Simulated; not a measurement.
# Hf2Cu: properties at the relaxed cell, part 3 of 4

Aim: for Hf2Cu, repeat the electronic structure at other levels of theory and relax it again with other functionals.

DFT PBE, scalar-relativistic, plane waves, PAW. The steps go on from the part before. Steps at another level of theory say so in their titles or inputs.

## 5. Relaxing with LDA

input.yaml

```yaml
crystal:
  lattice:
    - [-1.5907099667, 1.5907099667, 5.5934810386]
    - [1.5907099667, -1.5907099667, 5.5934810386]
    - [1.5907099667, 1.5907099667, -5.5934810386]
  atoms:
    - { symbol: Hf, position: [0.3435928624, 0.3435928624, 0.0] }
    - { symbol: Hf, position: [0.6564071376, 0.6564071376, 0.0] }
    - { symbol: Cu, position: [0.0, 0.0, 0.0] }
basis:
  ecutwfc: 420
kpoints:
  mp_grid: { grid: [18, 18, 18] }
hamiltonian:
  xc: lda
scf:
  occupations: { method: gaussian, width: 0.1 }
output:
  forces: true
  stress: true
  eigenvalues: true
relax:
  adjacent_minimum: "off"
  f_tol: 0.005
  max_steps: 50
  cell: { stress_tol: 0.05 }
```

Started as:

```
$ dft run input.yaml --threads 1 --pin off --max-ram 2560MiB --backend cpu --events-out ev --progress --plain --runs-dir out
```

Standard output:

```text
Warning: RAYON_NUM_THREADS=1 ignored (pool sized by the plan → 1); use --threads N
basis.fft_grid_basis auto: the FFT boxes are laid along the combinations [[1, 0, 1], [0, 1, 1], [0, 0, 1]] of the cell's own vectors, 3.181, 3.181 and 6.029 Å long. The dense box has 24×24×45 points. Along the cell's own vectors, as sized, it would have 45×45×45, 3.52 times as many. Of the 16 symmetry operations that the crystal satisfies within crystal.symmetry.tolerance (time reversal apart; of a slab, those that keep its plane) the dense box along the cell's own vectors carries 16, and the one as laid loses 12 of those. basis.fft_grid_basis: typed keeps the cell's own vectors: state it where this run's energies or levels are differenced outside the engine with another run's, or held beside a run that keeps those vectors.
Engine: dft, x86_64-unknown-linux-gnu
Pseudopotentials: kind: paw
Pseudopotential: Hf, paw, valence charge 26, recommended cutoff 420 eV (normal), Hf.paw
Pseudopotential: Cu, paw, valence charge 19, recommended cutoff 420 eV (normal), Cu.paw
Functional definition: SPW92
  exchange = slater_x
  correlation = pw_c
Crystal: 3 atoms, lattice volume = 56.614 Å³
Basis set: ecut = 420 eV, 1111 PW (Γ), FFT grids on a1+a3, a2+a3, a3
Bands: 43, of which v1, the nominal top of the filled ones, is band 36 counted from 1 (35 counted from 0)
Symmetry: 16 space group operations
Space group: I4/mmm (ITA 139), of the structure as read, at distance tolerance 3.8e-5 Å
k-points: 480 of 5832
Non-local potential: Hf, projectors of the file, l = 0: 3, l = 1: 2, l = 2: 2, l = 3: 3
Non-local potential: Cu, projectors of the file, l = 0: 3, l = 1: 2, l = 2: 3, l = 3: 1
PAW form: soft (Blöchl's): semilocal exchange-correlation on the pseudo side does not see the compensation charge
PAW frozen core: Hf, regenerated for the run's functional, and the local potential with it (the file was generated under x = pbe(κ = 0.804, μ = 0.2195149727645171), c = pbe(β = 0.06672455060314922))
PAW frozen core: Cu, regenerated for the run's functional, and the local potential with it (the file was generated under x = pbe(κ = 0.804, μ = 0.2195149727645171), c = pbe(β = 0.06672455060314922))
PAW one-centre angular grid: Hf, 590 points (default); XC on 64 Gauss nodes
PAW one-centre angular grid: Cu, 590 points (default); XC on 64 Gauss nodes
Initial density: superposition of atomic densities (neutral atoms: chi_scale 0, normalization atom), corrected by the library's trained network
Initial wavefunctions: pseudopotential atomic-orbital guess
Functional: x = slater, c = lda
SCF iter   1: F=—  HF=-37509.794996 eV  |F-HF|=—  |Δ(HF+E_count)|=         —  Δρ=1.48e-2  dr2=9.66e-2  ethr=1.77e-3  ⟨swp⟩=5.4  Hψ=63774  notcnv=0
preconditioner: auto → Kerker (q_TF=auto, 2.833 Å⁻¹)  [metal: Δε(μ)=0.003 eV  Ē_g=15.767 eV  σ=0.100 eV  W_gap=0.02  n_scr=24 (ndim 8)  ℏωp=37.9 eV  f_vac=0.000  D(μ)=1.45/eV (n_scr^D=10)]
SCF iter   2: F=—  HF=-37509.784211 eV  |F-HF|=—  |Δ(HF+E_count)|=   1.08e-2  Δρ=3.57e-3  dr2=1.06e-2  ethr=1.36e-4  ⟨swp⟩=2.0  Hψ=30198  notcnv=0  defer=256
SCF iter   3: F=—  HF=-37509.783034 eV  |F-HF|=—  |Δ(HF+E_count)|=   1.18e-3  Δρ=2.68e-3  dr2=6.73e-3  ethr=1.50e-5  ⟨swp⟩=1.8  Hψ=28618  notcnv=0  defer=256
SCF iter   4: F=—  HF=-37509.782244 eV  |F-HF|=—  |Δ(HF+E_count)|=   7.90e-4  Δρ=5.96e-4  dr2=3.46e-4  ethr=9.47e-6  ⟨swp⟩=2.6  Hψ=30747  notcnv=0  defer=256
SCF iter   5: F=—  HF=-37509.782079 eV  |F-HF|=—  |Δ(HF+E_count)|=   1.65e-4  Δρ=3.48e-4  dr2=9.64e-5  ethr=4.87e-7  ⟨swp⟩=2.4  Hψ=34829  notcnv=0  defer=256
SCF iter   6: F=—  HF=-37509.782063 eV  |F-HF|=—  |Δ(HF+E_count)|=   1.61e-5  Δρ=1.01e-4  dr2=6.97e-6  ethr=1.36e-7  ⟨swp⟩=2.1  Hψ=25508  notcnv=0  defer=256
SCF iter   7: F=—  HF=-37509.782060 eV  |F-HF|=—  |Δ(HF+E_count)|=   2.15e-6  Δρ=2.96e-5  dr2=6.73e-7  ethr=9.81e-9  ⟨swp⟩=2.1  Hψ=35001  notcnv=0  defer=256
SCF iter   8: F=—  HF=-37509.782060 eV  |F-HF|=—  |Δ(HF+E_count)|=   1.71e-8  Δρ=1.11e-5  dr2=7.16e-8  ethr=1.41e-10  ⟨swp⟩=10.0  Hψ=101484  notcnv=0
SCF iter   9: F=-37509.782060 eV  HF=-37509.782060 eV  |F-HF|=7.53e-9  |Δ(HF+E_count)|=   9.90e-9  Δρ=3.09e-6  dr2=8.30e-9  ethr=1.01e-10  ⟨swp⟩=5.2  Hψ=78982  notcnv=0
SCF 1 converged in 9 iterations: F = -37509.782060 eV  dr2 = 8.30e-9
relax step   1: F+E_penalty+E_count = -37509.78206038 eV  Δ(F+E_penalty+E_count) = +0.000e0 eV  max|allowed force component| = 2.070e-2 eV/Å  Δτ_max = 0.0000 Å  P = -9.332 GPa  Ω = 56.614 Å³  (9 SCF iters, dr2 threshold 1.00e-7 eV, accepted)
Crystal: 3 atoms, lattice volume = 48.753 Å³
Basis set: ecut = 420 eV, 925 PW (Γ), FFT grids on a1+a3, a2+a3, a3
Initial density: handed on by an earlier stage of this run
Initial wavefunctions: those handed on with the density
SCF iter   1: F=—  HF=-37510.394156 eV  |F-HF|=—  |Δ(HF+E_count)|=         —  Δρ=1.11e-1  dr2=6.89e0  ethr=3.10e-3  ⟨swp⟩=4.8  Hψ=72141  notcnv=0  defer=2
preconditioner: auto → Kerker (q_TF=auto, 2.905 Å⁻¹)  [metal: Δε(μ)=0.011 eV  Ē_g=15.978 eV  σ=0.100 eV  W_gap=0.06  n_scr=20 (ndim 8)  ℏωp=40.8 eV  f_vac=0.000  D(μ)=1.42/eV (n_scr^D=10)]
SCF iter   2: F=—  HF=-37509.969559 eV  |F-HF|=—  |Δ(HF+E_count)|=   4.25e-1  Δρ=4.26e-2  dr2=1.72e0  ethr=3.10e-3  ⟨swp⟩=2.0  Hψ=28152  notcnv=0  defer=1022
SCF iter   3: F=—  HF=-37509.791330 eV  |F-HF|=—  |Δ(HF+E_count)|=   1.78e-1  Δρ=2.46e-2  dr2=5.38e-1  ethr=2.43e-3  ⟨swp⟩=2.0  Hψ=21963  notcnv=0  defer=1054
SCF iter   4: F=—  HF=-37509.729022 eV  |F-HF|=—  |Δ(HF+E_count)|=   6.23e-2  Δρ=5.41e-3  dr2=3.51e-2  ethr=7.57e-4  ⟨swp⟩=2.0  Hψ=26862  notcnv=0  defer=1107
SCF iter   5: F=—  HF=-37509.723953 eV  |F-HF|=—  |Δ(HF+E_count)|=   5.07e-3  Δρ=1.35e-3  dr2=7.03e-4  ethr=4.95e-5  ⟨swp⟩=2.6  Hψ=34471  notcnv=0  defer=1107
SCF iter   6: F=—  HF=-37509.723223 eV  |F-HF|=—  |Δ(HF+E_count)|=   7.30e-4  Δρ=9.99e-4  dr2=2.94e-4  ethr=9.90e-7  ⟨swp⟩=2.2  Hψ=35587  notcnv=0  defer=1107
SCF iter   7: F=—  HF=-37509.723254 eV  |F-HF|=—  |Δ(HF+E_count)|=   3.07e-5  Δρ=4.50e-4  dr2=8.39e-5  ethr=4.14e-7  ⟨swp⟩=2.0  Hψ=36444  notcnv=0  defer=1107
SCF iter   8: F=—  HF=-37509.723241 eV  |F-HF|=—  |Δ(HF+E_count)|=   1.31e-5  Δρ=1.33e-4  dr2=8.01e-6  ethr=1.18e-7  ⟨swp⟩=1.7  Hψ=20397  notcnv=0  defer=1107
SCF iter   9: F=-37509.723240 eV  HF=-37509.723240 eV  |F-HF|=2.09e-7  |Δ(HF+E_count)|=   1.10e-6  Δρ=1.76e-5  dr2=1.36e-7  ethr=4.23e-10  ⟨swp⟩=9.9  Hψ=113129  notcnv=0
SCF 2 converged in 9 iterations: F = -37509.723240 eV  dr2 = 1.36e-7
relax step   2: F+E_penalty+E_count = -37509.72323959 eV  Δ(F+E_penalty+E_count) = +5.882e-2 eV  max|allowed force component| = 1.245e0 eV/Å  Δτ_max = 0.0415 Å  P = +12.602 GPa  Ω = 48.753 Å³  energy of the carried Pulay correction = +2.213e-3 eV  (9 SCF iters, dr2 threshold 3.00e-7 eV, rejected (line search))
Crystal: 3 atoms, lattice volume = 52.977 Å³
Basis set: ecut = 420 eV, 1055 PW (Γ), FFT grids on a1+a3, a2+a3, a3
iter 1 solved again at ethr=2.41e-3 eV; its pass at ethr=3.10e-3 eV (dr2=1.71e0 eV) is discarded
SCF iter   1: F=—  HF=-37510.172994 eV  |F-HF|=—  |Δ(HF+E_count)|=         —  Δρ=4.42e-2  dr2=1.71e0  ethr=2.41e-3  ⟨swp⟩=1.0  Hψ=88512  notcnv=0
preconditioner: auto → Kerker (q_TF=auto, 2.865 Å⁻¹)  [metal: Δε(μ)=0.003 eV  Ē_g=16.000 eV  σ=0.100 eV  W_gap=0.02  n_scr=24 (ndim 8)  ℏωp=39.2 eV  f_vac=0.000  D(μ)=1.49/eV (n_scr^D=10)]
SCF iter   2: F=—  HF=-37510.067186 eV  |F-HF|=—  |Δ(HF+E_count)|=   1.06e-1  Δρ=3.86e-2  dr2=4.37e-1  ethr=2.41e-3  ⟨swp⟩=2.8  Hψ=29490  notcnv=0  defer=1
SCF iter   3: F=—  HF=-37509.955775 eV  |F-HF|=—  |Δ(HF+E_count)|=   1.11e-1  Δρ=1.02e-2  dr2=2.70e-1  ethr=6.15e-4  ⟨swp⟩=2.4  Hψ=43699  notcnv=0  defer=1111
SCF iter   4: F=—  HF=-37509.914661 eV  |F-HF|=—  |Δ(HF+E_count)|=   4.11e-2  Δρ=6.15e-3  dr2=2.41e-2  ethr=3.80e-4  ⟨swp⟩=2.0  Hψ=25956  notcnv=0  defer=1111
SCF iter   5: F=—  HF=-37509.914328 eV  |F-HF|=—  |Δ(HF+E_count)|=   3.33e-4  Δρ=2.78e-3  dr2=1.32e-2  ethr=3.39e-5  ⟨swp⟩=2.0  Hψ=27268  notcnv=0  defer=1149
SCF iter   6: F=—  HF=-37509.912183 eV  |F-HF|=—  |Δ(HF+E_count)|=   2.14e-3  Δρ=6.54e-4  dr2=4.02e-4  ethr=1.86e-5  ⟨swp⟩=2.0  Hψ=23427  notcnv=0  defer=1149
SCF iter   7: F=—  HF=-37509.912189 eV  |F-HF|=—  |Δ(HF+E_count)|=   5.52e-6  Δρ=5.45e-4  dr2=1.35e-4  ethr=5.66e-7  ⟨swp⟩=2.0  Hψ=30793  notcnv=0  defer=1149
SCF iter   8: F=—  HF=-37509.912154 eV  |F-HF|=—  |Δ(HF+E_count)|=   3.49e-5  Δρ=9.72e-5  dr2=6.66e-6  ethr=1.90e-7  ⟨swp⟩=3.0  Hψ=37136  notcnv=0  defer=1149
SCF iter   9: F=—  HF=-37509.912158 eV  |F-HF|=—  |Δ(HF+E_count)|=   4.36e-6  Δρ=3.72e-5  dr2=7.81e-7  ethr=9.37e-9  ⟨swp⟩=2.8  Hψ=31654  notcnv=0  defer=1149
SCF iter  10: F=—  HF=-37509.912158 eV  |F-HF|=—  |Δ(HF+E_count)|=   1.51e-7  Δρ=5.12e-6  dr2=1.77e-8  ethr=1.10e-9  ⟨swp⟩=2.0  Hψ=24292  notcnv=0  defer=1149
SCF iter  11: F=—  HF=-37509.912158 eV  |F-HF|=—  |Δ(HF+E_count)|=   1.43e-8  Δρ=1.16e-6  dr2=7.43e-10  ethr=2.50e-11  ⟨swp⟩=2.0  Hψ=32894  notcnv=0  defer=1149
SCF iter  12: F=—  HF=-37509.912158 eV  |F-HF|=—  |Δ(HF+E_count)|=  1.09e-10  Δρ=3.62e-7  dr2=5.86e-11  ethr=1.05e-12  ⟨swp⟩=2.0  Hψ=36537  notcnv=0  defer=1149
SCF iter  13: F=—  HF=-37509.912158 eV  |F-HF|=—  |Δ(HF+E_count)|=  4.37e-11  Δρ=2.32e-7  dr2=2.28e-11  ethr=1.00e-12  ⟨swp⟩=12.0  Hψ=129369  notcnv=0
SCF iter  14: F=-37509.912158 eV  HF=-37509.912158 eV  |F-HF|=7.28e-12  |Δ(HF+E_count)|=  2.18e-11  Δρ=6.53e-8  dr2=2.00e-12  ethr=1.00e-12  ⟨swp⟩=6.1  Hψ=100409  notcnv=0
the search or the solves at the SCF's close seem to have found levels that the self-consistency loop had missed (the run counts 3). By its estimate they hold under 1e-12 electrons; where the run keeps them, the occupations were computed again with them
SCF 3 converged in 14 iterations: F = -37509.912158 eV  dr2 = 2.00e-12
relax step   3: F+E_penalty+E_count = -37509.91215812 eV  Δ(F+E_penalty+E_count) = -1.301e-1 eV  max|allowed force component| = 1.327e-2 eV/Å  Δτ_max = 0.0108 Å  P = -1.571 GPa  Ω = 52.977 Å³  energy of the carried Pulay correction = +9.839e-4 eV  (14 SCF iters, accepted)
[... 13 lines left out ...]
relax step   4: F+E_penalty+E_count = -37509.91533868 eV  Δ(F+E_penalty+E_count) = -3.181e-3 eV  max|allowed force component| = 1.089e-2 eV/Å  Δτ_max = 0.0002 Å  P = -0.065 GPa  Ω = 52.404 Å³  energy of the carried Pulay correction = +1.145e-3 eV  (7 SCF iters, dr2 threshold 3.00e-7 eV, accepted)
[... 12 lines left out ...]
relax step   5: F+E_penalty+E_count = -37509.91537478 eV  Δ(F+E_penalty+E_count) = -3.610e-5 eV  max|allowed force component| = 6.622e-3 eV/Å  Δτ_max = 0.0011 Å  P = -0.001 GPa  Ω = 52.375 Å³  energy of the carried Pulay correction = +1.153e-3 eV  (6 SCF iters, dr2 threshold 4.78e-8 eV, accepted)
[... 9 lines left out ...]
relax step   6: F+E_penalty+E_count = -37509.91537891 eV  Δ(F+E_penalty+E_count) = -4.133e-6 eV  max|allowed force component| = 5.143e-4 eV/Å  Δτ_max = 0.0003 Å  P = +0.003 GPa  Ω = 52.375 Å³  energy of the carried Pulay correction = +1.153e-3 eV  (6 SCF iters, dr2 threshold 2.74e-9 eV, accepted)
Initial wavefunctions: pseudopotential atomic-orbital guess (no wavefunctions were taken with the density)
iter 1 solved again at ethr=3.55e-9 eV; its pass at ethr=3.10e-3 eV (dr2=2.52e-6 eV) is discarded
SCF iter   1: F=—  HF=-37509.914280 eV  |F-HF|=—  |Δ(HF+E_count)|=         —  Δρ=1.17e-4  dr2=9.06e-7  ethr=3.55e-9  ⟨swp⟩=5.0  Hψ=147074  notcnv=0
preconditioner: auto → Kerker (q_TF=auto, 2.870 Å⁻¹)  [metal: Δε(μ)=0.006 eV  Ē_g=15.917 eV  σ=0.100 eV  W_gap=0.04  n_scr=24 (ndim 8)  ℏωp=39.4 eV  f_vac=0.000  D(μ)=1.41/eV (n_scr^D=10)]
SCF iter   2: F=—  HF=-37509.914278 eV  |F-HF|=—  |Δ(HF+E_count)|=   1.69e-6  Δρ=6.87e-5  dr2=7.04e-7  ethr=1.28e-9  ⟨swp⟩=3.0  Hψ=40987  notcnv=0
SCF iter   3: F=—  HF=-37509.914278 eV  |F-HF|=—  |Δ(HF+E_count)|=   1.83e-7  Δρ=4.08e-5  dr2=1.95e-7  ethr=9.91e-10  ⟨swp⟩=2.0  Hψ=33279  notcnv=0
SCF iter   4: F=—  HF=-37509.914278 eV  |F-HF|=—  |Δ(HF+E_count)|=   3.54e-8  Δρ=6.72e-6  dr2=8.01e-9  ethr=2.74e-10  ⟨swp⟩=2.5  Hψ=34576  notcnv=0
SCF iter   5: F=—  HF=-37509.914278 eV  |F-HF|=—  |Δ(HF+E_count)|=  9.17e-10  Δρ=1.20e-6  dr2=3.61e-10  ethr=1.13e-11  ⟨swp⟩=2.0  Hψ=35880  notcnv=0
SCF iter   6: F=—  HF=-37509.914278 eV  |F-HF|=—  |Δ(HF+E_count)|=  1.16e-10  Δρ=8.92e-7  dr2=2.25e-10  ethr=1.00e-12  ⟨swp⟩=2.1  Hψ=36294  notcnv=0
SCF iter   7: F=-37509.914278 eV  HF=-37509.914278 eV  |F-HF|=0.00e0  |Δ(HF+E_count)|=  4.37e-11  Δρ=7.91e-8  dr2=1.79e-12  ethr=1.00e-12  ⟨swp⟩=7.2  Hψ=119808  notcnv=0
SCF 7 converged in 7 iterations: F = -37509.914278 eV  dr2 = 1.79e-12
relax step   7: F+E_penalty+E_count = -37509.91427786 eV  Δ(F+E_penalty+E_count) = +1.101e-3 eV  max|allowed force component| = 5.667e-4 eV/Å  Δτ_max = 0.0000 Å  P = -0.000 GPa  Ω = 52.375 Å³  stress off target by 5.71e-3 GPa  SCF on the basis re-selected at this cell (its energy is not comparable with the rows above)  (7 SCF iters)
basis re-selected at this cell: Δ(F+E_penalty+E_count) = +1.101e-3 eV, ΔP = -0.003 GPa vs the last step (what re-selecting the basis moved, of the pressure what is left beyond the Pulay correction that the steps carried, after the strain that the cell walked since its last selection, with what the two solves' SCF thresholds leave and, on support functions, any second-order correction that the steps lacked; it is no measure of the basis error at this ecutwfc). The dense FFT grid was sized anew with the basis: this SCF ran on 24×24×40 points, the steps before it on 24×24×45, so part of this shift can come from that change (see relax.cell in the input reference). This SCF's stress stands 5.71e-3 GPa from its target on what of the cell is left free (relax.cell.stress_tol is 5.00e-2 GPa) and its largest allowed force component is 5.67e-4 eV/Å (relax.f_tol is 5.00e-3 eV/Å): within both
SCF converged after 7 iterations
Free energy (F): -37509.914278 eV
Harris-Foulkes:  -37509.914278 eV  (|F-HF|=0.00e0)
Internal energy: -37509.907243 eV  (E = F + TS)
E sigma→0 (E₀):  -37509.910760 eV
Entropy (-TS):   -0.007035 eV (-2.345 meV/atom)
Fermi energy:    20.625100 eV
--- Per-component energies (eV) ---
  E_band       = -180.165552
  E_kinetic    = 1155.650027
  E_local      = -13674.526677  (includes V_loc(G=0)·N_el)
  E_nonlocal   = -2075.902944
  E_hartree    = 6343.305718
  E_xc         = -687.239114
  E_vxc        = -652.540857  (∫ρ·V_xc dr)
  E_paw        = -14962.051403  (= ΣΔE_a)
  E_vpaw       = 2380.543235  (= ΣTr[D̂ρ^β])
  E_aug_tail   = 0.000217  (compensation charges beyond the density's cutoff)
  E_ewald      = -13614.507213
  E_core_change = 5.364145  (= ΣΔE_core)
  E_smearing   = -0.007035  (= −TS)
  E_closure    = 0.000000  (closes the sum)
  Σ components = -37509.914278   (vs F -37509.914278, Δ=0.00e0)
--- Forces (eV/Å), atoms counted from 1 ---
  atom   1  Hf     0.00000000    -0.00000000    -0.00056669
  atom   2  Hf     0.00000000     0.00000000     0.00056669
  atom   3  Cu    -0.00000000    -0.00000000     0.00000000
  max |Σ_I F_I| component: 3.47e-18 eV/Å
--- Stress (GPa, compression-positive) ---
        0.002804      -0.000000       0.000000
       -0.000000       0.002804       0.000000
        0.000000       0.000000      -0.005708
  P = ⅓ Tr σ = -0.0000 GPa (-0.000 kbar)
--- Band table (eV; the first three rows and the last of 480) ---
  k-point 0: bands = ["-91.8961", "-49.7207", "-49.7207", "-49.6511", "-41.0843", "-40.9996", "-10.1245", "-9.6250", "-9.6250", "-9.4360", "-9.3793", "-9.3793", "8.9153", "8.9330", "8.9330", "8.9385", "8.9473", "8.9510", "8.9540", "8.9540", "8.9687", "8.9816", "8.9816", "8.9971", "8.9971", "9.0015", "12.3768", "16.3639", "16.3879", "16.6087", "17.1518", "17.1518", "17.2982", "18.7031", "19.8124", "21.1972", "23.0974", "23.0974", "23.2870", "23.9868", "23.9868", "24.5853", "25.1058"]
  k-point 1: bands = ["-91.8961", "-49.7209", "-49.7209", "-49.6510", "-41.0814", "-40.9992", "-10.1179", "-9.6512", "-9.6419", "-9.4200", "-9.4007", "-9.3915", "8.9170", "8.9314", "8.9335", "8.9386", "8.9494", "8.9504", "8.9538", "8.9541", "8.9700", "8.9801", "8.9813", "8.9953", "8.9957", "9.0014", "12.5163", "16.3863", "16.4283", "16.6753", "17.1256", "17.2227", "17.2765", "18.8069", "19.7368", "21.2087", "22.8035", "22.8274", "23.0202", "23.9746", "24.1720", "24.9441", "25.4154"]
  k-point 2: bands = ["-91.8961", "-49.7213", "-49.7213", "-49.6509", "-41.0732", "-40.9979", "-10.1001", "-9.7067", "-9.6902", "-9.4601", "-9.4267", "-9.3936", "8.9220", "8.9291", "8.9353", "8.9383", "8.9494", "8.9529", "8.9529", "8.9538", "8.9735", "8.9776", "8.9806", "8.9901", "8.9919", "9.0004", "12.9215", "16.4531", "16.5402", "16.7805", "17.0625", "17.2088", "17.5072", "19.0859", "19.5205", "21.2192", "22.3351", "22.3467", "22.8327", "23.8179", "23.9697", "25.2473", "26.3714"]
  k-point 479: bands = ["-91.8961", "-49.7208", "-49.7208", "-49.6511", "-41.0794", "-41.0046", "-9.9956", "-9.6339", "-9.6339", "-9.5775", "-9.3699", "-9.3699", "8.9086", "8.9345", "8.9345", "8.9390", "8.9423", "8.9543", "8.9543", "8.9628", "8.9737", "8.9737", "8.9766", "8.9975", "9.0040", "9.0040", "13.8172", "14.4576", "16.1559", "16.2180", "17.1561", "17.1561", "17.3033", "19.1256", "19.6286", "20.9592", "22.0479", "22.0479", "24.0247", "25.0399", "26.4693", "26.4693", "26.6148"]
--- Relaxed structure (6 steps of the walk, 5 accepted, 1 SCFs on fresh bases) ---
  F+E_penalty+E_count = -37509.91427786 eV   max|allowed force component| = 5.667e-4 eV/Å   (the final SCF, on the basis selected at the relaxed cell)
  cell:  # Å, volume = 52.3746 Å³
    - [-1.5529293001326558, 1.5529293001326558, 5.42946879238358]
    - [1.5529293001326558, -1.5529293001326558, 5.42946879238358]
    - [1.5529293001326558, 1.5529293001326558, -5.42946879238358]
  atoms:
    - { symbol: Hf, position: [0.34460811858430457, 0.34460811858430457, -9.9239757198006e-37] }
    - { symbol: Hf, position: [0.6553918814156954, 0.6553918814156954, 1.2982845305238786e-35] }
    - { symbol: Cu, position: [1.0337769175734336e-19, 1.0337769175734339e-19, 1.623773644648303e-35] }
```

Run time: 6 min. Hardware: 1 thread of Intel Xeon Platinum 8488C (Sapphire Rapids), shared host; peak memory 1.1 GiB.

Relaxation path:

```
step  energy from step 1 (eV/cell)  largest force component (eV/Å)  pressure (GPa)  volume (Å³)
   1                        0.0000                          0.0207           -9.33        56.61
   2                        0.0588                          1.2453           12.60        48.75
   3                       -0.1301                          0.0133           -1.57        52.98
   4                       -0.1333                          0.0109           -0.06        52.40
   5                       -0.1333                          0.0066            0.00        52.38
   6                       -0.1333                          0.0005            0.00        52.37
   7                       -0.1322                          0.0006            0.00        52.37
```

Step 1 is the start. Step 7 repeats the geometry before it on a plane-wave basis chosen anew for that cell, so its energy need not be comparable with the rows above. Step 2 was tried and not accepted.

Lengths and angles in the start's conventional setting:

|  | before | after | change |
| --- | --- | --- | --- |
| a (Å) | 3.181 | 3.106 | -2.4 % |
| b (Å) | 3.181 | 3.106 | -2.4 % |
| c (Å) | 11.187 | 10.859 | -2.9 % |
| volume (Å³/atom) | 18.87 | 17.46 | -7.5 % |
| shortest distance (Å) | 2.850 | 2.770 | -2.8 % |
| space group (0.01 Å) | I4/mmm | I4/mmm | same |

The run keeps the 16 symmetry operations of the start, so it could not have lowered the symmetry.

## 6. Changed: mp_grid.grid [9, 9, 9], hubbard.sites [{species: Hf, l: d, u_eff: 3.0}], hubbard.double_counting fll, preconditioner resta

input.yaml

```yaml
crystal:
  lattice:
    - [-1.5529293001, 1.5529293001, 5.4294687924]
    - [1.5529293001, -1.5529293001, 5.4294687924]
    - [1.5529293001, 1.5529293001, -5.4294687924]
  atoms:
    - { symbol: Hf, position: [0.3446081186, 0.3446081186, 0.0] }
    - { symbol: Hf, position: [0.6553918814, 0.6553918814, 0.0] }
    - { symbol: Cu, position: [0.0, 0.0, 0.0] }
basis:
  ecutwfc: 420
kpoints:
  mp_grid: { grid: [9, 9, 9] }
hamiltonian:
  xc: lda
  hubbard: { sites: [{ species: Hf, l: d, u_eff: 3.0 }], double_counting: fll }
scf:
  occupations: { method: gaussian, width: 0.1 }
  mixing: { preconditioner: resta }
output:
  forces: true
  eigenvalues: true
  stress: true
```

Started as:

```
$ dft run input.yaml --threads 1 --pin off --max-ram 2560MiB --backend cpu --events-out ev --progress --plain --runs-dir out
```

Standard output, cut to the lines that bear on the results:

```text
Warning: RAYON_NUM_THREADS=1 ignored (pool sized by the plan → 1); use --threads N
[...]
Hf: projections on atomic orbitals take those of the free atom [Kr 4d10] 4f14 5s2 5p6 5d2 6s2, of charge +0.00 (hamiltonian.pseudopotentials.projection_atoms); the dataset's partial waves leave at most 4.9e-5 of an orbital's norm unspanned inside its sphere
[...]
--- Forces (eV/Å), atoms counted from 1 ---
  atom   1  Hf     0.00000000    -0.00000000     0.04586005
  atom   2  Hf     0.00000000    -0.00000000    -0.04586005
  atom   3  Cu     0.00000000     0.00000000    -0.00000000
[...]
--- Stress (GPa, compression-positive) ---
        3.671319       0.000000      -0.000000
        0.000000       3.671319      -0.000000
        0.000000       0.000000       4.203484
  P = ⅓ Tr σ = 3.8487 GPa (38.487 kbar)
--- Band table (eV; the first three rows and the last of 75) ---
[...]
Occupation matrices written to <dir>
```

Run time: 17 s. Hardware: 1 thread of Intel Xeon Platinum 8488C (Sapphire Rapids), shared host; peak memory 0.61 GiB.

```tsv
run	ending	energy change	pressure (GPa)	gap (eV)	force (eV/Å)	cycles	time
step 5	converged	0	0.0	0.00	0.00	-	6 min
variant	converged	+2.20 eV/atom (U changed: no physical gain or loss)	3.8	0.00	0.05	15	17 s
```

The U term adds an energy of its own, so the shift says nothing about which run is better.

(Part 3 of 4 ends here.)
